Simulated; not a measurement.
# CH7N2Y: one molecule under many settings

How do the results and run time of CH7N2Y respond when the settings are drawn wide?

Program: an electronic-structure code, Gaussian basis. Level of theory: the settings change from run to run. These are calculated values, not measurements.

**1. The molecule**

The geometry comes from an earlier relaxation with PBE0-D4 in a triple-zeta def2 set; it is a stationary point, not always the lowest conformer. Y takes a core potential in def2 sets; no spin-orbit term is included.

SMILES `[CH3][Y]([NH2])[NH2]`, 11 atoms, charge 0, spin multiplicity 1.

Atoms are counted from 1 here; the program's logs count them from 0.

Bond lengths: C1–Y2 2.378 Å, C1–H5 1.099 Å, C1–H6 1.099 Å, C1–H7 1.100 Å, Y2–N3 2.144 Å, Y2–N4 2.144 Å, N3–H8 1.013 Å, N3–H9 1.014 Å, N4–H10 1.014 Å, N4–H11 1.013 Å. Angles: Y2–C1–H5 113.4°, Y2–C1–H6 113.5°, Y2–C1–H7 111.8°, H5–C1–H6 106.3°, H5–C1–H7 105.5°, H6–C1–H7 105.6°, C1–Y2–N3 119.6°, C1–Y2–N4 119.6°, N3–Y2–N4 120.8°, Y2–N3–H8 127.8°, Y2–N3–H9 126.1°, H8–N3–H9 106.0°, Y2–N4–H10 126.2°, Y2–N4–H11 127.8°, H10–N4–H11 106.0°.

**2. wB97X-V/def2-SVPD**

Options: charge +1, multiplicity 2, restricted open-shell orbitals, coordinates scaled by 0.92.

in.yaml reads:

```yaml
crystal:
  periodic: [false, false, false]
  atoms:
    - {symbol: C, position_ang: [-1.106098, 1.559702, 0.083698]}
    - {symbol: Y, position_ang: [0.173112, -0.212535, -0.009223]}
    - {symbol: N, position_ang: [0.604532, -1.189948, 1.648670]}
    - {symbol: N, position_ang: [0.847655, -0.835741, -1.755014]}
    - {symbol: H, position_ang: [-0.884496, 2.251772, -0.619241]}
    - {symbol: H, position_ang: [-1.069870, 2.037343, 0.973868]}
    - {symbol: H, position_ang: [-2.080880, 1.327913, -0.061701]}
    - {symbol: H, position_ang: [1.124137, -1.958661, 1.740575]}
    - {symbol: H, position_ang: [0.320873, -0.966151, 2.508983]}
    - {symbol: H, position_ang: [0.684955, -0.436696, -2.582725]}
    - {symbol: H, position_ang: [1.386090, -1.576989, -1.927890]}
basis:
  gaussian: {orbitals: def2-SVPD}
total_charge: 1
magnetization: {spin_polarized: false, initial_magnetization: 1}
hamiltonian: {xc: {name: wB97X-V}}
```

Command:

```console
dft run in.yaml --threads 4 --pin off --events-out ev --progress --plain --max-ram 10444MiB
```

What it wrote:

```text
Functional definition: wB97X-V
  name "wB97X-V"
  cite "Mardirossian & Head-Gordon, Phys. Chem. Chem. Phys. 16, 9904 (2014) doi:10.1039/C3CP54374A"
  cite "Becke, J. Chem. Phys. 107, 8554 (1997) doi:10.1063/1.475007"
  cite "Vydrov & Van Voorhis, J. Chem. Phys. 133, 244103 (2010) doi:10.1063/1.3521275"
  parameter omega = 0.3/bohr
  parameter cx = 0.167
  parameter cx1 = 0.603
  parameter cx2 = 1.194
  parameter css0 = 0.556
  parameter css1 = -0.257
  parameter cos0 = 1.219
  parameter cos1 = -1.850
  parameter b = 6.0
  parameter c = 0.01
  exchange = spin_sum(e_x_unif_sr(omega)*poly(b97_u_x, 1 - cx, cx1, cx2)) + cx*exact_x_sr(omega) + exact_x_lr(omega)
  correlation = spin_sum(e_c_pw_same_spin*poly(b97_u_same, css0, css1))
      + integral(e_c_pw_opposite_spin*poly(b97_u_opposite, cos0, cos1)) + vv10(b, c)
1285 factors; their error is unknown
516 factors; integrals over basis functions are off by at most 1.3e-5 eV
mean field evaluation 1: about -5140.6439 eV, gradient 9.8e1 eV
mean field evaluation 2: about -5127.7295 eV, gradient 1.2e2 eV
mean field evaluation 4: about -5156.6108 eV, gradient 3.0e1 eV
mean field evaluation 8: about -5160.1069 eV, gradient 2.2e-1 eV
mean field evaluation 16: about -5160.1277 eV, gradient 5.0e-3 eV
mean field evaluation 32: about -5158.8889 eV, gradient 1.5e1 eV
mean field evaluation 64: about -5159.0721 eV, gradient 1.4e-1 eV
mean field -5160.12766264 eV, -189.6311939420 hartree, gradient 4.8e-5 eV, S^2 0.750000; 4 other end points of the search recorded, 0 dependent functions left out
reference -5160.12765987 eV, -189.6311938399 hartree; 19, 18 occupied and 131, 132 virtual orbitals, 1285 factors
Total energy: -5160.12765987 eV, -189.6311938399 hartree
```


**3. B97M-V/cc-pVTZ-DK**

in.yaml reads:

```yaml
crystal:
  periodic: [false, false, false]
  atoms:
    - {symbol: C, position_ang: [-1.202281, 1.695329, 0.090976]}
    - {symbol: Y, position_ang: [0.188165, -0.231017, -0.010025]}
    - {symbol: N, position_ang: [0.657100, -1.293422, 1.792033]}
    - {symbol: N, position_ang: [0.921364, -0.908414, -1.907624]}
    - {symbol: H, position_ang: [-0.961409, 2.447578, -0.673089]}
    - {symbol: H, position_ang: [-1.162903, 2.214503, 1.058552]}
    - {symbol: H, position_ang: [-2.261826, 1.443383, -0.067066]}
    - {symbol: H, position_ang: [1.221888, -2.128979, 1.891930]}
    - {symbol: H, position_ang: [0.348774, -1.050164, 2.727155]}
    - {symbol: H, position_ang: [0.744517, -0.474669, -2.807310]}
    - {symbol: H, position_ang: [1.506619, -1.714118, -2.095532]}
basis:
  gaussian: {orbitals: cc-pVTZ-DK}
hamiltonian: {xc: {name: B97M-V}}
```

The command is unchanged.

What it wrote:

```text
Functional definition: B97M-V
  name "B97M-V"
  cite "Mardirossian & Head-Gordon, J. Chem. Phys. 142, 074111 (2015) doi:10.1063/1.4907719"
  cite "Becke, J. Chem. Phys. 107, 8554 (1997) doi:10.1063/1.475007"
  cite "Vydrov & Van Voorhis, J. Chem. Phys. 133, 244103 (2010) doi:10.1063/1.3521275"
  # Of w^i u^j: cxij and so on, Table III.
  parameter cx00 = 1.000
  parameter cx01 = 1.308
  parameter cx02 = 1.901
  parameter cx10 = 0.416
  parameter cx11 = 3.070
  parameter css00 = 1.000
  parameter css02 = -1.855
  parameter css10 = -5.668
  parameter css32 = -20.497
  parameter css42 = -20.364
  parameter cos00 = 1.000
  parameter cos01 = 1.573
  parameter cos03 = -6.298
  parameter cos10 = 2.535
  parameter cos32 = -6.427
  parameter b = 6.0
  parameter c = 0.01
  gx(w, u) = cx00 + cx01*u + cx02*u^2 + (cx10 + cx11*u)*w
  gss(w, u) = css00 + css02*u^2 + css10*w + (css32*w^3 + css42*w^4)*u^2
  gos(w, u) = cos00 + cos01*u + cos03*u^3 + cos10*w + cos32*w^3*u^2
  exchange = spin_sum(e_x_unif_s*gx(b97_w, b97_u_x))
  correlation = spin_sum(e_c_pw_mod_same_spin*gss(b97_w, b97_u_same))
      + integral(e_c_pw_mod_opposite_spin*gos(b97_w_opposite, b97_u_opposite)) + vv10(b, c)
1450 factors; their error is unknown
mean field evaluation 1: about -96200.3690 eV, gradient 1.1e2 eV
mean field evaluation 2: about -96085.8447 eV, gradient 2.1e2 eV
mean field evaluation 4: about -96226.0525 eV, gradient 1.5e1 eV
mean field evaluation 8: about -96226.6526 eV, gradient 1.9e-1 eV
mean field evaluation 16: about -96226.6294 eV, gradient 2.6e-4 eV
mean field -96226.62942070 eV, -3536.2634064585 hartree, gradient 4.8e-5 eV, S^2 0.000000; 0 other end points of the search recorded, 0 dependent functions left out
reference -96226.62955502 eV, -3536.2634113950 hartree; 33, 33 occupied and 232, 232 virtual orbitals, 1450 factors
Total energy: -96226.62955502 eV, -3536.2634113950 hartree
Relativity: scalar
```


**4. PBE-QIDH/def2-mTZVPP**

This run has coordinates scaled by 1.05.

in.yaml reads:

```yaml
crystal:
  periodic: [false, false, false]
  atoms:
    - {symbol: C, position_ang: [-1.262395, 1.780095, 0.095525]}
    - {symbol: Y, position_ang: [0.197573, -0.242568, -0.010526]}
    - {symbol: N, position_ang: [0.689955, -1.358093, 1.881635]}
    - {symbol: N, position_ang: [0.967433, -0.953834, -2.003005]}
    - {symbol: H, position_ang: [-1.009480, 2.569957, -0.706743]}
    - {symbol: H, position_ang: [-1.221048, 2.325228, 1.111479]}
    - {symbol: H, position_ang: [-2.374917, 1.515552, -0.070419]}
    - {symbol: H, position_ang: [1.282983, -2.235428, 1.986526]}
    - {symbol: H, position_ang: [0.366213, -1.102673, 2.863513]}
    - {symbol: H, position_ang: [0.781743, -0.498403, -2.947675]}
    - {symbol: H, position_ang: [1.581950, -1.799824, -2.200309]}
basis:
  gaussian: {orbitals: def2-mTZVPP}
hamiltonian: {xc: {name: PBE-QIDH}}
```

Launched as before.

What it wrote:

```text
Functional definition: PBE-QIDH
  name "PBE-QIDH"
  cite "Brémond, Sancho-García, Pérez-Jiménez & Adamo, J. Chem. Phys. 141, 031101 (2014) doi:10.1063/1.4890314"
  cite "Perdew, Burke & Ernzerhof, Phys. Rev. Lett. 77, 3865 (1996) doi:10.1103/PhysRevLett.77.3865"
  parameter a = 3^(-1/3)
  parameter c = 1/3
  exchange = (1 - a)*pbe_x + a*exact_x
  correlation = (1 - c)*pbe_c + c*(mp2_os + mp2_ss)
1339 factors; integrals over basis functions are off by at most 1.1e-3 eV
mean field evaluation 1: about -5150.3306 eV, gradient 6.9e1 eV
mean field evaluation 2: about -5150.3460 eV, gradient 6.9e1 eV
mean field evaluation 4: about -5160.1285 eV, gradient 5.6e0 eV
mean field evaluation 8: about -5160.2233 eV, gradient 4.0e-1 eV
mean field evaluation 16: about -5160.2242 eV, gradient 2.5e-4 eV
mean field -5160.22422228 eV, -189.6347424433 hartree, gradient 4.3e-6 eV, S^2 0.000000; 0 other end points of the search recorded, 0 dependent functions left out
3 core orbitals not correlated: weight in the atoms' cores, before any rotation towards them, 1.000 or more for the frozen orbitals, at most 0.000 for the correlated occupied ones
reference -5160.22424423 eV, -189.6347432497 hartree; 16, 16 occupied and 116, 116 virtual orbitals, 1339 factors
second order -23.79810567 eV of doubles, -0.00000000 eV of singles
Total energy: -5168.15694612 eV, -189.9262646672 hartree
```


**5. revPBE0/cc-pVTZ-DK**

This run has charge +1, multiplicity 2, restricted open-shell orbitals, D3(BJ) dispersion.

in.yaml reads:

```yaml
crystal:
  periodic: [false, false, false]
  atoms:
    - {symbol: C, position_ang: [-1.202281, 1.695329, 0.090976]}
    - {symbol: Y, position_ang: [0.188165, -0.231017, -0.010025]}
    - {symbol: N, position_ang: [0.657100, -1.293422, 1.792033]}
    - {symbol: N, position_ang: [0.921364, -0.908414, -1.907624]}
    - {symbol: H, position_ang: [-0.961409, 2.447578, -0.673089]}
    - {symbol: H, position_ang: [-1.162903, 2.214503, 1.058552]}
    - {symbol: H, position_ang: [-2.261826, 1.443383, -0.067066]}
    - {symbol: H, position_ang: [1.221888, -2.128979, 1.891930]}
    - {symbol: H, position_ang: [0.348774, -1.050164, 2.727155]}
    - {symbol: H, position_ang: [0.744517, -0.474669, -2.807310]}
    - {symbol: H, position_ang: [1.506619, -1.714118, -2.095532]}
basis:
  gaussian: {orbitals: cc-pVTZ-DK}
total_charge: 1
magnetization: {spin_polarized: false, initial_magnetization: 1}
hamiltonian: {xc: {name: revPBE0}, dispersion: d3bj}
```

Launched as before.

What it wrote:

```text
Functional definition: revPBE0
  name "revPBE0"
  cite "Zhang & Yang, Phys. Rev. Lett. 80, 890 (1998) doi:10.1103/PhysRevLett.80.890"
  cite "Adamo & Barone, J. Chem. Phys. 110, 6158 (1999) doi:10.1063/1.478522"
  cite "Perdew, Burke & Ernzerhof, Phys. Rev. Lett. 77, 3865 (1996) doi:10.1103/PhysRevLett.77.3865"
  parameter a = 0.25
  parameter kappa = 1.245
  parameter beta = 0.06672455060314922
  exchange = (1 - a)*pbe_x(kappa = kappa, mu = beta*pi^2/3) + a*exact_x
  correlation = pbe_c(beta = beta)
1623 factors; their error is unknown
mean field evaluation 1: about -96203.1809 eV, gradient 1.2e2 eV
mean field evaluation 2: about -96082.4490 eV, gradient 2.1e2 eV
mean field evaluation 4: about -96226.7178 eV, gradient 4.4e1 eV
mean field evaluation 8: about -96230.7673 eV, gradient 1.8e1 eV
mean field evaluation 16: about -96231.8875 eV, gradient 5.3e-1 eV
mean field evaluation 32: about -96231.6826 eV, gradient 9.8e0 eV
mean field evaluation 64: about -96179.6118 eV, gradient 7.8e1 eV
mean field evaluation 96: about -96232.1934 eV, gradient 4.1e-3 eV
mean field -96232.20008061 eV, -3536.4681244344 hartree, gradient 2.2e-5 eV, S^2 0.750000; 6 other end points of the search recorded, 0 dependent functions left out
reference -96232.20015138 eV, -3536.4681270351 hartree; 33, 32 occupied and 232, 233 virtual orbitals, 1623 factors
Total energy: -96232.57045565 eV, -3536.4817354659 hartree
Relativity: scalar
```


**6. LC-wPBE/cc-pVTZ-DK**

Set apart from the defaults: charge -1, multiplicity 2, coordinates scaled by 1.12.

in.yaml reads:

```yaml
crystal:
  periodic: [false, false, false]
  atoms:
    - {symbol: C, position_ang: [-1.346554, 1.898768, 0.101893]}
    - {symbol: Y, position_ang: [0.210745, -0.258739, -0.011228]}
    - {symbol: N, position_ang: [0.735952, -1.448632, 2.007077]}
    - {symbol: N, position_ang: [1.031928, -1.017423, -2.136539]}
    - {symbol: H, position_ang: [-1.076778, 2.741287, -0.753859]}
    - {symbol: H, position_ang: [-1.302451, 2.480243, 1.185578]}
    - {symbol: H, position_ang: [-2.533245, 1.616589, -0.075114]}
    - {symbol: H, position_ang: [1.368515, -2.384457, 2.118961]}
    - {symbol: H, position_ang: [0.390627, -1.176184, 3.054414]}
    - {symbol: H, position_ang: [0.833859, -0.531629, -3.144187]}
    - {symbol: H, position_ang: [1.687413, -1.919812, -2.346996]}
basis:
  gaussian: {orbitals: cc-pVTZ-DK}
total_charge: -1
magnetization: {spin_polarized: true, initial_magnetization: 1}
hamiltonian: {xc: {name: LC-wPBE}}
```

Same command.

What it wrote:

```text
Functional definition: LC-wPBE
  name "LC-wPBE"
  cite "Vydrov & Scuseria, J. Chem. Phys. 125, 234109 (2006) doi:10.1063/1.2409292"
  cite "Heyd & Scuseria, J. Chem. Phys. 120, 7274 (2004) doi:10.1063/1.1668634"
  cite "Ernzerhof & Perdew, J. Chem. Phys. 109, 3313 (1998) doi:10.1063/1.476928"
  cite "Perdew, Burke & Ernzerhof, Phys. Rev. Lett. 77, 3865 (1996) doi:10.1103/PhysRevLett.77.3865"
  parent pbe
  parameter omega = 0.4/bohr
  exchange = pbe_x_sr(omega) + exact_x_lr(omega)
  correlation = pbe_c
1450 factors; their error is unknown
484 factors; integrals over basis functions are off by at most 5.3e-5 eV
mean field evaluation 1: about -96225.1757 eV, gradient 3.7e1 eV
mean field evaluation 2: about -96224.0331 eV, gradient 4.4e1 eV
mean field evaluation 4: about -96232.0564 eV, gradient 2.1e0 eV
mean field evaluation 8: about -96232.1988 eV, gradient 2.9e-1 eV
mean field evaluation 16: about -96232.1794 eV, gradient 5.3e-3 eV
mean field evaluation 32: about -96232.1794 eV, gradient 3.7e-5 eV
mean field -96232.17939925 eV, -3536.4673644085 hartree, gradient 3.7e-5 eV, S^2 0.754720; 2 other end points of the search recorded, 0 dependent functions left out
reference -96232.17939927 eV, -3536.4673644090 hartree; 34, 33 occupied and 231, 232 virtual orbitals, 1450 factors
Total energy: -96232.17939927 eV, -3536.4673644090 hartree
Relativity: scalar
```


⟨S²⟩ 0.755.

**7. B3LYP/cc-pVTZ-DK**

Options: unrestricted orbitals, the search for lower states set to off.

in.yaml reads:

```yaml
crystal:
  periodic: [false, false, false]
  atoms:
    - {symbol: C, position_ang: [-1.202281, 1.695329, 0.090976]}
    - {symbol: Y, position_ang: [0.188165, -0.231017, -0.010025]}
    - {symbol: N, position_ang: [0.657100, -1.293422, 1.792033]}
    - {symbol: N, position_ang: [0.921364, -0.908414, -1.907624]}
    - {symbol: H, position_ang: [-0.961409, 2.447578, -0.673089]}
    - {symbol: H, position_ang: [-1.162903, 2.214503, 1.058552]}
    - {symbol: H, position_ang: [-2.261826, 1.443383, -0.067066]}
    - {symbol: H, position_ang: [1.221888, -2.128979, 1.891930]}
    - {symbol: H, position_ang: [0.348774, -1.050164, 2.727155]}
    - {symbol: H, position_ang: [0.744517, -0.474669, -2.807310]}
    - {symbol: H, position_ang: [1.506619, -1.714118, -2.095532]}
basis:
  gaussian: {orbitals: cc-pVTZ-DK}
magnetization: {spin_polarized: true, initial_magnetization: 0}
hamiltonian: {xc: {name: B3LYP}}
scf: {lower_state_search: off}
output: {forces: true}
```

Same command.

What it wrote:

```text
Functional definition: B3LYP
  name "B3LYP"
  cite "Stephens, Devlin, Chabalowski & Frisch, J. Phys. Chem. 98, 11623 (1994) doi:10.1021/j100096a001"
  cite "Becke, Phys. Rev. A 38, 3098 (1988) doi:10.1103/PhysRevA.38.3098"
  cite "Lee, Yang & Parr, Phys. Rev. B 37, 785 (1988) doi:10.1103/PhysRevB.37.785"
  cite "Vosko, Wilk & Nusair, Can. J. Phys. 58, 1200 (1980) doi:10.1139/p80-159"
  parameter a0 = 0.2
  parameter ax = 0.72
  parameter ac = 0.81
  exchange = (1 - a0 - ax)*slater_x + ax*b88_x + a0*exact_x
  correlation = (1 - ac)*vwn_rpa_c + ac*lyp_c
these checks for a lower state are left out or cut short: stability, starts, cluster_reference, orbital_swaps, neighbouring_geometries, increment
1583 factors; their error is unknown
mean field evaluation 1: about -96221.6655 eV, gradient 8.2e1 eV
mean field evaluation 2: about -96135.9486 eV, gradient 1.4e2 eV
mean field evaluation 4: about -96247.8608 eV, gradient 9.1e0 eV
mean field evaluation 8: about -96248.4432 eV, gradient 2.3e-1 eV
mean field evaluation 16: about -96248.4433 eV, gradient 1.5e-4 eV
mean field -96248.44328790 eV, -3537.0650512923 hartree, gradient 4.2e-6 eV, S^2 0.000000; 0 other end points of the search recorded, 0 dependent functions left out
the calculation of the forces begins
reference -96248.44366129 eV, -3537.0650650140 hartree; 33, 33 occupied and 232, 232 virtual orbitals, 1583 factors
Total energy: -96248.44366129 eV, -3537.0650650140 hartree
Relativity: scalar
Atom 0 at    -1.202281     1.695329     0.090976 Å, force    -0.129800     0.175872     0.009215 eV/Å
Atom 1 at     0.188165    -0.231017    -0.010025 Å, force    -0.007889     0.013480    -0.001417 eV/Å
Atom 2 at     0.657100    -1.293422     1.792033 Å, force     0.026587    -0.059611     0.094235 eV/Å
Atom 3 at     0.921364    -0.908414    -1.907624 Å, force     0.036703    -0.034045    -0.099216 eV/Å
Atom 4 at    -0.961409     2.447578    -0.673089 Å, force    -0.008534    -0.026666     0.030213 eV/Å
Atom 5 at    -1.162903     2.214503     1.058552 Å, force    -0.000050    -0.017199    -0.037360 eV/Å
Atom 6 at    -2.261826     1.443383    -0.067066 Å, force     0.039041     0.007982     0.004907 eV/Å
Atom 7 at     1.221888    -2.128979     1.891930 Å, force     0.020050    -0.032110     0.020763 eV/Å
Atom 8 at     0.348774    -1.050164     2.727155 Å, force    -0.004195    -0.003090     0.047208 eV/Å
Atom 9 at     0.744517    -0.474669    -2.807310 Å, force     0.002966     0.005374    -0.043928 eV/Å
Atom 10 at     1.506619    -1.714118    -2.095532 Å, force     0.025120    -0.029986    -0.024621 eV/Å
Dipole moment:     0.192417    -0.249244    -0.012357 e Å
Checks for a lower state left out: stability, starts, cluster_reference, orbital_swaps, neighbouring_geometries, increment
```


Largest force 0.219 eV/Å, dipole 1.51 D, ⟨S²⟩ 0.000.

**8. B2GP-PLYP/def2-SVPD**

This run has finite nuclei.

in.yaml: that of step 7 with these lines changed.

```diff
@@ -15,6 +15,4 @@
 basis:
-  gaussian: {orbitals: cc-pVTZ-DK}
-magnetization: {spin_polarized: true, initial_magnetization: 0}
-hamiltonian: {xc: {name: B3LYP}}
-scf: {lower_state_search: off}
+  gaussian: {orbitals: def2-SVPD, nuclear_model: gaussian}
+hamiltonian: {xc: {name: B2GP-PLYP}}
 output: {forces: true}
```

Same command.

What it wrote:

```text
Functional definition: B2GP-PLYP
  name "B2GP-PLYP"
  cite "Karton, Tarnopolsky, Lamère, Schatz & Martin, J. Phys. Chem. A 112, 12868 (2008) doi:10.1021/jp801805p"
  cite "Becke, Phys. Rev. A 38, 3098 (1988) doi:10.1103/PhysRevA.38.3098"
  cite "Lee, Yang & Parr, Phys. Rev. B 37, 785 (1988) doi:10.1103/PhysRevB.37.785"
  parameter a = 0.65
  parameter c = 0.36
  exchange = (1 - a)*b88_x + a*exact_x
  correlation = (1 - c)*lyp_c + c*(mp2_os + mp2_ss)
1454 factors; integrals over basis functions are off by at most 1.2e-3 eV
mean field evaluation 1: about -5144.2666 eV, gradient 7.3e1 eV
mean field evaluation 2: about -5144.3972 eV, gradient 7.3e1 eV
mean field evaluation 4: about -5155.8660 eV, gradient 6.0e0 eV
mean field evaluation 8: about -5155.9669 eV, gradient 3.4e-1 eV
mean field evaluation 16: about -5155.9677 eV, gradient 2.6e-4 eV
mean field -5155.96770382 eV, -189.4783182749 hartree, gradient 5.5e-6 eV, S^2 0.000000; 0 other end points of the search recorded, 0 dependent functions left out
3 core orbitals not correlated: weight in the atoms' cores, before any rotation towards them, 1.000 or more for the frozen orbitals, at most 0.000 for the correlated occupied ones
reference -5155.96785947 eV, -189.4783239949 hartree; 16, 16 occupied and 131, 131 virtual orbitals, 1454 factors
second order -23.30292710 eV of doubles, -0.00000000 eV of singles
the calculation of the forces begins
Total energy: -5164.35691322 eV, -189.7866160341 hartree
Atom 0 at    -1.202281     1.695329     0.090976 Å, force     0.043395    -0.084500    -0.005062 eV/Å
Atom 1 at     0.188165    -0.231017    -0.010025 Å, force    -0.106312     0.148950     0.004182 eV/Å
Atom 2 at     0.657100    -1.293422     1.792033 Å, force     0.021233    -0.038746     0.062153 eV/Å
Atom 3 at     0.921364    -0.908414    -1.907624 Å, force     0.026870    -0.019810    -0.064220 eV/Å
Atom 4 at    -0.961409     2.447578    -0.673089 Å, force     0.032694     0.126270    -0.111132 eV/Å
Atom 5 at    -1.162903     2.214503     1.058552 Å, force     0.003319     0.093172     0.144588 eV/Å
Atom 6 at    -2.261826     1.443383    -0.067066 Å, force    -0.149298    -0.032866    -0.022557 eV/Å
Atom 7 at     1.221888    -2.128979     1.891930 Å, force     0.098051    -0.149181     0.030517 eV/Å
Atom 8 at     0.348774    -1.050164     2.727155 Å, force    -0.049880     0.033574     0.170422 eV/Å
Atom 9 at     0.744517    -0.474669    -2.807310 Å, force    -0.025512     0.066898    -0.161658 eV/Å
Atom 10 at     1.506619    -1.714118    -2.095532 Å, force     0.105440    -0.143760    -0.047234 eV/Å
Dipole moment:     0.184841    -0.236425    -0.011553 e Å
```


Largest force 0.184 eV/Å, dipole 1.44 D.

(Continued in part 2 of 2.)

Run times: 9 timed runs behind this (inputs of 11 atoms) took 1 to 45 s of wall time each (median 15 s), on 4 threads of Arm Neoverse V1. The hosts were shared, and the program was a development build.
